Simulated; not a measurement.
Crystal: AgB2.

```
CELL_PARAMETERS angstrom
3.00000 0.00000 0.00000
-1.50000 2.59808 0.00000
0.00000 0.00000 3.24000
ATOMIC_POSITIONS crystal
Ag 0.00000 0.00000 0.00000
B 0.66667 0.33333 0.50000
B 0.33333 0.66667 0.50000
```

| Property | Result |
| --- | --- |
| Program | unnamed code |
| Task | relaxation of cell and atoms |
| Functional | PBE |
| Potentials or basis | built-in PAW |
| Cutoff | 420 eV (not typed: the program's choice for these potentials) |
| k mesh | 10 × 10 × 8 |
| Occupations | fermi-dirac, width 0.05 eV |
| Spin | no spin polarisation |

At the start: volume 8.42 Å³/atom.

Q: How do energy, volume and symmetry change on relaxing?

A: It ends after 14 steps and the volume is 10.73 Å³/atom (+27.5 %); space group P6/mmm (No. 191, to 0.05 Å).

Step by step:
```
step  energy change (eV)  largest force (eV/Å)  volume (Å³)
   1              0.0000                0.0000        25.25
   2             -0.6410                0.0000        27.40
   3             -0.9704                0.0000        29.15
   4             -1.1193                0.0000        29.35
   5             -1.2308                0.0000        30.73
   6             -1.2455                0.0000        31.41
   7             -1.2455                0.0000        31.48
   8             -1.2455                0.0000        31.47
   9             -1.2996                0.0000        31.47
  10             -1.3118                0.0000        31.93
  11             -1.3134                0.0000        32.20
  12             -1.3143                0.0000        32.20
  13             -1.3143                0.0000        32.19
  14             -1.3143                0.0000        32.19
```

Final structure:
```
Ag B
1.0
     3.01794    0.00000    0.00000
    -1.50897    2.61361    0.00000
     0.00000    0.00000    4.08075
Ag B
1 2
Direct
  0.00000 0.00000 0.00000
  0.66667 0.33333 0.50000
  0.33333 0.66667 0.50000
```

Caveat: the volume moved by over 15 %; the plane-wave basis is chosen anew once the cell has moved, so the energies of steps on either side of that aren't comparable.

Run time: the PBE cell relaxation behind this (3 atoms in its input) took 18 s of wall time on 2 threads of Arm Neoverse V1, with a peak memory of 0.34 GiB. Command: `dft run input.yaml --threads 2 --pin off --max-ram 5632MiB --backend cpu --events-out ev --progress --plain --runs-dir out`. The host was shared with other jobs. The program was a development build.
